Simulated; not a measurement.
# BeGaH (singlet): one geometry, many settings at distance Ga1–Be2 = 2.090 Å

Aim: run BeGaH (singlet) at one geometry under a spread of methods and options, and see what each costs and gives.

Computed with an electronic-structure code, Gaussian basis. Level: the settings change from run to run.

15 further runs of the same task are left out: 3 for a known fault of the program, 10 that didn't finish, 2 set aside as unsound or not needed.

**1. The geometry**

The geometry derives from a PBE0/def2-TZVP stationary point (not a proven minimum). One bond is set to the value named and the two fragments are kept rigid. No spin-orbit coupling is included. The filled d shell of Ga may be among the frozen orbitals whatever the setting's name suggests; the logs give the count.

3 atoms, charge 0, spin multiplicity 1.

Atoms are counted from 1 here; the program's logs count them from 0.

Bond lengths: Ga1–Be2 2.090 Å, Ga1–H3 1.868 Å, Be2–H3 1.528 Å. Angles: Be2–Ga1–H3 45.0°, Ga1–Be2–H3 59.8°, Ga1–H3–Be2 75.2°.

**2. CCSD(T) on RHF/6-31G**

in.yaml reads:

```yaml
crystal:
  periodic: [false, false, false]
  atoms:
    - {symbol: Ga, position_ang: [0.000000, 0.005289, 0.253395]}
    - {symbol: Be, position_ang: [0.000000, -0.175869, -1.828739]}
    - {symbol: H, position_ang: [0.000000, 1.206611, -1.177204]}
basis:
  gaussian: {orbitals: 6-31G}
magnetization: {spin_polarized: false}
hamiltonian: {pseudopotentials: {relativity: scalar}}
correlation: {method: ccsd_t, electrons: all}
accuracy: high
scf: {lower_state_search: off}
output: {forces: true}
```

Command:

```
$ dft run in.yaml --threads 1 --pin off --events-out ev --progress --plain --max-ram 2393MiB
```

What it wrote, cut to the lines that bear on the results:

```text
Functional definition: HF
  name "HF"
  cite "Fock, Z. Phys. 61, 126 (1930) doi:10.1007/BF01340294"
  parent pbe
[...]
706 factors; integrals over basis functions are off by at most 4.6e-9 eV
[...]
mean field -53150.66404409 eV, -1953.2508768062 hartree, gradient 1.6e-8 eV, S^2 0.000000; 0 other end points of the search recorded, 0 dependent functions left out; unrestricted orbitals would lower it
reference -53150.66404409 eV, -1953.2508768062 hartree; 18, 18 occupied and 22, 22 virtual orbitals, 706 factors
second order -7.80280005 eV of doubles, -0.00000000 eV of singles
cycle   1  -7.38218066 eV  change    4.2e-1 eV  update   1.1e-1
[...]
cycle  27  -7.91492278 eV  change   -3.4e-9 eV  update   1.4e-9
perturbative correction -0.20453856 eV, -0.0075166534 hartree
[...]
Total energy: -53158.78350543 eV, -1953.5492615070 hartree
Relativity: scalar
Atom 0 at     0.000000     0.005289     0.253395 Å, force    -0.000000    -0.125132     2.061317 eV/Å
Atom 1 at     0.000000    -0.175869    -1.828739 Å, force     0.000000    -0.246437    -1.777859 eV/Å
Atom 2 at     0.000000     1.206611    -1.177204 Å, force    -0.000000     0.371569    -0.283459 eV/Å
Dipole moment:     0.000000     0.118310     0.116874 e Å
Checks for a lower state left out: starts, cluster_reference, orbital_swaps, neighbouring_geometries, increment
```

It took 8 s on 1 thread of Arm Neoverse V2, shared host.

From the report: correlation -8.1195 eV; T1 0.020; largest double amplitude 0.22.

**3. BCCD on RHF/def2-SVPD**

in.yaml reads:

```yaml
crystal:
  periodic: [false, false, false]
  atoms:
    - {symbol: Ga, position_ang: [0.000000, 0.005289, 0.253395]}
    - {symbol: Be, position_ang: [0.000000, -0.175869, -1.828739]}
    - {symbol: H, position_ang: [0.000000, 1.206611, -1.177204]}
basis:
  gaussian: {orbitals: def2-SVPD}
magnetization: {spin_polarized: false}
correlation: {method: bccd, electrons: valence}
scf: {lower_state_search: off}
```

The command is unchanged.

What it wrote, cut to the lines that bear on the results:

```text
Functional definition: HF
  name "HF"
  cite "Fock, Z. Phys. 61, 126 (1930) doi:10.1007/BF01340294"
  parent pbe
[...]
594 factors; integrals over basis functions are off by at most 6.9e-4 eV
[...]
mean field -52738.06395974 eV, -1938.0881033768 hartree, gradient 1.5e-6 eV, S^2 0.000000; 0 other end points of the search recorded, 0 dependent functions left out
9 core orbitals not correlated, not the lowest: weight in the atoms' cores, before any rotation towards them, 1.000 or more for the frozen orbitals, at most 0.000 for the correlated occupied ones
reference -52738.06395974 eV, -1938.0881033768 hartree; 9, 9 occupied and 40, 40 virtual orbitals, 594 factors
second order -6.55426467 eV of doubles, -0.00000000 eV of singles
cycle   1  -6.45232118 eV  change    1.0e-1 eV  update   1.1e-1
[...]
cycle  13  -6.97582236 eV  change    1.3e-5 eV  update   8.0e-6
Total energy: -52745.03978210 eV, -1938.3444601200 hartree
Checks for a lower state left out: stability, starts, cluster_reference, orbital_swaps, neighbouring_geometries, increment
```

It took 0.9 s on 1 thread of Arm Neoverse V2, shared host.

From the report: correlation -6.9758 eV; largest double amplitude 0.18.

**4. HF/def2-SVP**

in.yaml: that of step 3 with these lines changed.

```diff
@@ -7,5 +7,5 @@
 basis:
-  gaussian: {orbitals: def2-SVPD}
+  gaussian: {orbitals: def2-SVP}
 magnetization: {spin_polarized: false}
-correlation: {method: bccd, electrons: valence}
-scf: {lower_state_search: off}
+hamiltonian: {xc: hf}
+output: {orbitals: {seedname: orbitals}}
```

The command is unchanged.

What it wrote:

```text
Functional definition: HF
  name "HF"
  cite "Fock, Z. Phys. 61, 126 (1930) doi:10.1007/BF01340294"
  parent pbe
  exchange = exact_x
  correlation = 0
498 factors; integrals over basis functions are off by at most 9.0e-4 eV
mean field evaluation 1: about -52737.4156 eV, gradient 7.4e0 eV
mean field evaluation 2: about -52737.4511 eV, gradient 7.5e0 eV
mean field evaluation 4: about -52737.9820 eV, gradient 1.9e0 eV
mean field evaluation 8: about -52738.0199 eV, gradient 3.5e-1 eV
mean field -52738.02381812 eV, -1938.0866281994 hartree, gradient 4.5e-5 eV, S^2 0.000000; 0 other end points of the search recorded, 0 dependent functions left out
reference -52738.02381812 eV, -1938.0866281994 hartree; 18, 18 occupied and 28, 28 virtual orbitals, 498 factors
Total energy: -52738.02381812 eV, -1938.0866281994 hartree
```

Wall time 0.27 s (1 thread of Arm Neoverse V2, shared host).

**5. CISD/aug-cc-pVDZ**

in.yaml: that of step 4 with these lines changed.

```diff
@@ -7,5 +7,4 @@
 basis:
-  gaussian: {orbitals: def2-SVP}
-magnetization: {spin_polarized: false}
-hamiltonian: {xc: hf}
-output: {orbitals: {seedname: orbitals}}
+  gaussian: {orbitals: aug-cc-pVDZ}
+correlation: {active_space: {ras: {orbitals: [3, 0, 50], electrons: 6, max_holes: 2, max_particles: 2}, fixed_orbitals: true}}
+output: {forces: true}
```

The command is unchanged.

What it wrote, cut to the lines that bear on the results:

```text
Functional definition: HF
  name "HF"
  cite "Fock, Z. Phys. 61, 126 (1930) doi:10.1007/BF01340294"
  parent pbe
[...]
703 factors; integrals over basis functions are off by at most 6.2e-4 eV
[...]
mean field -52744.52202506 eV, -1938.3254328997 hartree, gradient 2.6e-6 eV, S^2 0.000000; 1 other end points of the search recorded, 0 dependent functions left out
reference -52744.52202506 eV, -1938.3254328997 hartree; 18, 18 occupied and 50, 50 virtual orbitals, 703 factors
state -52747.81433396 eV, -1938.4464230203 hartree
[...]
Total energy: -52747.81433396 eV, -1938.4464230203 hartree
Atom 0 at     0.000000     0.005289     0.253395 Å, force    -0.000000    -0.049785     2.388346 eV/Å
Atom 1 at     0.000000    -0.175869    -1.828739 Å, force     0.000000    -0.082694    -2.062834 eV/Å
Atom 2 at     0.000000     1.206611    -1.177204 Å, force    -0.000000     0.132478    -0.325512 eV/Å
Dipole moment:     0.000000     0.157980     0.038899 e Å
```

It took 3.1 s on 1 thread of Arm Neoverse V2, shared host; peak memory 0.32 GiB.

From the report: 16,999 determinants.

**6. MRCISD+Q(2,4)/def2-SVP**

in.yaml reads:

```yaml
crystal:
  periodic: [false, false, false]
  atoms:
    - {symbol: Ga, position_ang: [0.000000, 0.005289, 0.253395]}
    - {symbol: Be, position_ang: [0.000000, -0.175869, -1.828739]}
    - {symbol: H, position_ang: [0.000000, 1.206611, -1.177204]}
basis:
  gaussian: {orbitals: def2-SVP}
correlation: {method: fic_mrcisd_q, electrons: outside_noble_gas, active_space: {window: {electrons: 2, orbitals: 4}}}
```

Same command.

What it wrote, cut to the lines that bear on the results:

```text
Functional definition: HF
  name "HF"
  cite "Fock, Z. Phys. 61, 126 (1930) doi:10.1007/BF01340294"
  parent pbe
[...]
498 factors; integrals over basis functions are off by at most 9.0e-4 eV
[...]
mean field -52738.02381812 eV, -1938.0866281994 hartree, gradient 2.3e-6 eV, S^2 0.000000; 0 other end points of the search recorded, 0 dependent functions left out; unrestricted orbitals would lower it
reference -52738.02381812 eV, -1938.0866281994 hartree; 18, 18 occupied and 28, 28 virtual orbitals, 498 factors
state -52738.93944888 eV, -1938.1202770091 hartree
contracted CI cycle   1: correlation 0.00000000 eV, 0.0000000000 hartree, residual 9.64e0 eV
contracted CI cycle   2: correlation -2.22141936 eV, -0.0816356557 hartree, residual 1.85e0 eV
contracted CI cycle   3: correlation -2.32728906 eV, -0.0855262956 hartree, residual 6.29e-1 eV
contracted CI cycle   4: correlation -2.34046582 eV, -0.0860105324 hartree, residual 2.44e-1 eV
contracted CI cycle   5: correlation -2.34237219 eV, -0.0860805903 hartree, residual 8.90e-2 eV
contracted CI cycle   6: correlation -2.34263802 eV, -0.0860903592 hartree, residual 3.33e-2 eV
contracted CI cycle   7: correlation -2.34267425 eV, -0.0860916909 hartree, residual 1.21e-2 eV
contracted CI cycle   8: correlation -2.34267892 eV, -0.0860918624 hartree, residual 4.48e-3 eV
contracted CI cycle   9: correlation -2.34267956 eV, -0.0860918858 hartree, residual 1.69e-3 eV
contracted CI cycle  10: correlation -2.34267965 eV, -0.0860918892 hartree, residual 6.19e-4 eV
state -52738.93944888 eV, -1938.1202770091 hartree; corrected -52741.48252654 eV, -1938.2137333896 hartree
Total energy: -52741.48252654 eV, -1938.2137333896 hartree
```

Wall time 1.1 s (1 thread of Arm Neoverse V2, shared host).

From the report: 10 determinants; active occupations 1.76, 0.17, 0.05, 0.01.

**7. HF/6-31G**

in.yaml reads:

```yaml
crystal:
  periodic: [false, false, false]
  atoms:
    - {symbol: Ga, position_ang: [0.000000, 0.005289, 0.253395]}
    - {symbol: Be, position_ang: [0.000000, -0.175869, -1.828739]}
    - {symbol: H, position_ang: [0.000000, 1.206611, -1.177204]}
basis:
  gaussian: {orbitals: 6-31G}
magnetization: {spin_polarized: true, initial_magnetization: 0}
hamiltonian: {xc: hf}
scf: {lower_state_search: full}
output: {forces: true, orbitals: {seedname: orbitals}}
```

The command is unchanged.

What it wrote, cut to the lines that bear on the results:

```text
Functional definition: HF
  name "HF"
  cite "Fock, Z. Phys. 61, 126 (1930) doi:10.1007/BF01340294"
  parent pbe
[...]
407 factors; integrals over basis functions are off by at most 2.3e-4 eV
[...]
mean field -52736.58963501 eV, -1938.0339229422 hartree, gradient 2.3e-5 eV, S^2 0.747053; 5 other end points of the search recorded, 0 dependent functions left out
[...]
reference -52736.58963501 eV, -1938.0339229422 hartree; 18, 18 occupied and 22, 22 virtual orbitals, 407 factors
Total energy: -52736.58963501 eV, -1938.0339229422 hartree
Atom 0 at     0.000000     0.005289     0.253395 Å, force    -0.000000    -0.154175     2.543597 eV/Å
Atom 1 at     0.000000    -0.175869    -1.828739 Å, force     0.000000     0.106626    -2.000499 eV/Å
Atom 2 at     0.000000     1.206611    -1.177204 Å, force     0.000000     0.047550    -0.543099 eV/Å
Dipole moment:     0.000000     0.086285     0.145892 e Å
```

Run time: 1.2 s. Hardware: 1 thread of Arm Neoverse V2, shared host.

From the report: ⟨S²⟩ of the determinant 0.747 (pure singlet: 0.00). The determinant is far from a pure spin state, so its energy mixes those of several spin states (harmless only where they are near-degenerate, as at dissociation).

**8. NEVPT2(2,9)/6-31G**

in.yaml reads:

```yaml
crystal:
  periodic: [false, false, false]
  atoms:
    - {symbol: Ga, position_ang: [0.000000, 0.005289, 0.253395]}
    - {symbol: Be, position_ang: [0.000000, -0.175869, -1.828739]}
    - {symbol: H, position_ang: [0.000000, 1.206611, -1.177204]}
basis:
  gaussian: {orbitals: 6-31G}
correlation: {method: sc_nevpt2, electrons: valence, active_space: {window: {electrons: 2, orbitals: 9}, states: [{multiplicity: 1, weights: [1, 1]}, {multiplicity: 3, weights: [1]}], root: 0}}
accuracy: high
scf: {lower_state_search: off}
output: {forces: true}
```

The command is unchanged.

What it wrote, cut to the lines that bear on the results:

```text
Functional definition: HF
  name "HF"
  cite "Fock, Z. Phys. 61, 126 (1930) doi:10.1007/BF01340294"
  parent pbe
[...]
706 factors; integrals over basis functions are off by at most 4.6e-9 eV
[...]
mean field -52736.13610033 eV, -1938.0172558504 hartree, gradient 1.2e-8 eV, S^2 0.000000; 0 other end points of the search recorded, 0 dependent functions left out
reference -52736.13610033 eV, -1938.0172558504 hartree; 18, 18 occupied and 22, 22 virtual orbitals, 706 factors
state -52737.05245307 eV, -1938.0509311924 hartree
state -52735.49586811 eV, -1937.9937277501 hartree
state -52737.05245307 eV, -1938.0509311924 hartree; corrected -52742.99641797 eV, -1938.2693678733 hartree
state -52735.49586811 eV, -1937.9937277501 hartree; corrected -52741.49917152 eV, -1938.2143450813 hartree
state -52736.31825063 eV, -1938.0239497502 hartree
state -52736.31825063 eV, -1938.0239497502 hartree; corrected -52742.36843763 eV, -1938.2462900215 hartree
[...]
WARN: the results are in doubt because close orbitals or states may skew the forces
Total energy: -52742.99641797 eV, -1938.2693678733 hartree
Atom 0 at     0.000000     0.005289     0.253395 Å, force     0.000000    -0.022020     2.019608 eV/Å
Atom 1 at     0.000000    -0.175869    -1.828739 Å, force    -0.000000    -0.167709    -1.811213 eV/Å
Atom 2 at     0.000000     1.206611    -1.177204 Å, force     0.000000     0.189729    -0.208395 eV/Å
Dipole moment:    -0.103087     0.126221     0.086337 e Å
In doubt: close orbitals or states may skew the forces
Checks for a lower state left out: stability, starts, cluster_reference, orbital_swaps, neighbouring_geometries, increment
```

Run time: 7.5 s. Hardware: 1 thread of Arm Neoverse V2, shared host.

From the report: 81 determinants; active occupations (of the averaged states) 1.22, 0.65, 0.09, 0.03, 0.01, 0.00, 0.00, 0.00, 0.00. Mind the lines of doubt at the end of the log.

**9. CCSD(T) on RHF/x2c-TZVPPall**

in.yaml reads:

```yaml
crystal:
  periodic: [false, false, false]
  atoms:
    - {symbol: Ga, position_ang: [0.000000, 0.005289, 0.253395]}
    - {symbol: Be, position_ang: [0.000000, -0.175869, -1.828739]}
    - {symbol: H, position_ang: [0.000000, 1.206611, -1.177204]}
basis:
  gaussian: {orbitals: x2c-TZVPPall, point_charges: [{charge: -1.00, position_ang: [4.076, -0.287, 0.617]}]}
magnetization: {spin_polarized: false}
correlation: {method: ccsd_t, electrons: outside_noble_gas}
```

The command is unchanged.

What it wrote, cut to the lines that bear on the results:

```text
Functional definition: HF
  name "HF"
  cite "Fock, Z. Phys. 61, 126 (1930) doi:10.1007/BF01340294"
  parent pbe
[...]
551 factors; integrals over basis functions are off by at most 9.5e-4 eV
[...]
mean field -53261.59544120 eV, -1957.3275304581 hartree, gradient 2.8e-6 eV, S^2 0.000000; 1 other end points of the search recorded, 0 dependent functions left out; unrestricted orbitals would lower it
determinant -53261.59544120 eV, -1957.3275304581 hartree, with singles and doubles -53265.40172765 eV, -1957.4674089052 hartree
determinant -53258.24334237 eV, -1957.2043430981 hartree, with singles and doubles -53261.88827669 eV, -1957.3382919638 hartree
15 core orbitals not correlated: weight in the atoms' cores, before any rotation towards them, 0.999 or more for the frozen orbitals, at most 0.001 for the correlated occupied ones
reference -53261.59544120 eV, -1957.3275304581 hartree; 3, 3 occupied and 63, 63 virtual orbitals, 551 factors
second order -2.91272182 eV of doubles, -0.00000000 eV of singles
cycle   1  -3.70492121 eV  change   -1.3e-1 eV  update   2.5e-2
[...]
cycle  11  -3.72092966 eV  change   -3.6e-7 eV  update   5.8e-6
perturbative correction -0.18104784 eV, -0.0066533852 hartree
Total energy: -53265.49741870 eV, -1957.4709254862 hartree
Relativity: scalar
```

Wall time 2 s (1 thread of Arm Neoverse V2, shared host).

From the report: correlation -3.9020 eV; T1 0.031; largest double amplitude 0.17.

**10. CCSDT(Q) on UHF/def2-mTZVP**

in.yaml reads:

```yaml
crystal:
  periodic: [false, false, false]
  atoms:
    - {symbol: Ga, position_ang: [0.000000, 0.005289, 0.253395]}
    - {symbol: Be, position_ang: [0.000000, -0.175869, -1.828739]}
    - {symbol: H, position_ang: [0.000000, 1.206611, -1.177204]}
basis:
  gaussian: {orbitals: def2-mTZVP}
magnetization: {spin_polarized: true, initial_magnetization: 0}
correlation: {method: ccsdt_q, electrons: outside_noble_gas}
```

The command is unchanged.

What it wrote, cut to the lines that bear on the results:

```text
Functional definition: HF
  name "HF"
  cite "Fock, Z. Phys. 61, 126 (1930) doi:10.1007/BF01340294"
  parent pbe
[...]
829 factors; integrals over basis functions are off by at most 2.5e-7 eV
[...]
mean field -52745.62361589 eV, -1938.3659156162 hartree, gradient 3.1e-6 eV, S^2 0.761543; 16 other end points of the search recorded, 0 dependent functions left out
determinant -52745.62361589 eV, -1938.3659156162 hartree, with singles and doubles -52748.12921272 eV, -1938.4579946013 hartree
determinant -52744.75765228 eV, -1938.3340920406 hartree, with singles and doubles -52747.35855430 eV, -1938.4296734266 hartree
determinant -52743.95338086 eV, -1938.3045356109 hartree, with singles and doubles -52746.79007455 eV, -1938.4087821814 hartree
determinant -52743.11271847 eV, -1938.2736418380 hartree, with singles and doubles -52745.36981119 eV, -1938.3565884654 hartree
determinant -52742.99164226 eV, -1938.2691923693 hartree, with singles and doubles -52745.30854014 eV, -1938.3543367961 hartree
determinant -52742.46897111 eV, -1938.2499845588 hartree, with singles and doubles -52745.20823716 eV, -1938.3506507296 hartree
determinant -52742.13508305 eV, -1938.2377143989 hartree, with singles and doubles -52745.21184167 eV, -1938.3507831927 hartree
determinant -52745.15464363 eV, -1938.3486812037 hartree, with singles and doubles -52748.24873739 eV, -1938.4623870518 hartree
15 core orbitals not correlated: weight in the atoms' cores, before any rotation towards them, 0.999 or more for the frozen orbitals, at most 0.001 for the correlated occupied ones
reference -52745.62361589 eV, -1938.3659156162 hartree; 3, 3 occupied and 32, 32 virtual orbitals, 829 factors
second order -1.67783432 eV of doubles, -0.00000000 eV of singles
cycle   1  -2.08569577 eV  change   -4.1e-1 eV  update   8.4e-2
[...]
cycle  26  -2.77314550 eV  change    1.4e-7 eV  update   1.1e-7
perturbative correction -0.01634909 eV, -0.0006008180 hartree
Total energy: -52748.41311048 eV, -1938.4684276515 hartree
```

Wall time 15 s (1 thread of Arm Neoverse V2, shared host).

From the report: ⟨S²⟩ of the determinant 0.762 (pure singlet: 0.00); correlation -2.7895 eV; T1 0.150; largest double amplitude 0.22. The determinant is far from a pure spin state, so its energy mixes those of several spin states (harmless only where they are near-degenerate, as at dissociation).

**11. The runs in one table**

 † marks a result that the program doubts.

```csv
level,correlated,functions,energy (eV),time
CCSD(T) on RHF/6-31G (relativity set),all,40,-53158.7835,8 s
BCCD on RHF/def2-SVPD,valence,58,-52745.0398,0.9 s
HF/def2-SVP,,46,-52738.0238,0.27 s
CISD/aug-cc-pVDZ,outside noble gas,68,-52747.8143,3.1 s
"MRCISD+Q(2,4)/def2-SVP",outside noble gas,46,-52741.4825,1.1 s
HF/6-31G,,40,-52736.5896,1.2 s
"NEVPT2(2,9)/6-31G (lowest root of an average) †",valence,40,-52742.9964,7.5 s
CCSD(T) on RHF/x2c-TZVPPall (beside a point charge),outside noble gas,81,-53265.4974,2 s
CCSDT(Q) on UHF/def2-mTZVP,outside noble gas,50,-52748.4131,15 s
```

**12. What came out**

| quantity | value |
| --- | --- |
| runs | 9 |
| quickest | HF/def2-SVP, 0.27 s |
| slowest | CCSDT(Q) on UHF/def2-mTZVP, 15 s |

What this shows: Total energies in different bases, with other cores or another treatment of relativity can't be set against each other. CCSDT(Q) on UHF/def2-mTZVP took 56 times as long as HF/def2-SVP; the jobs differ in more than the method.
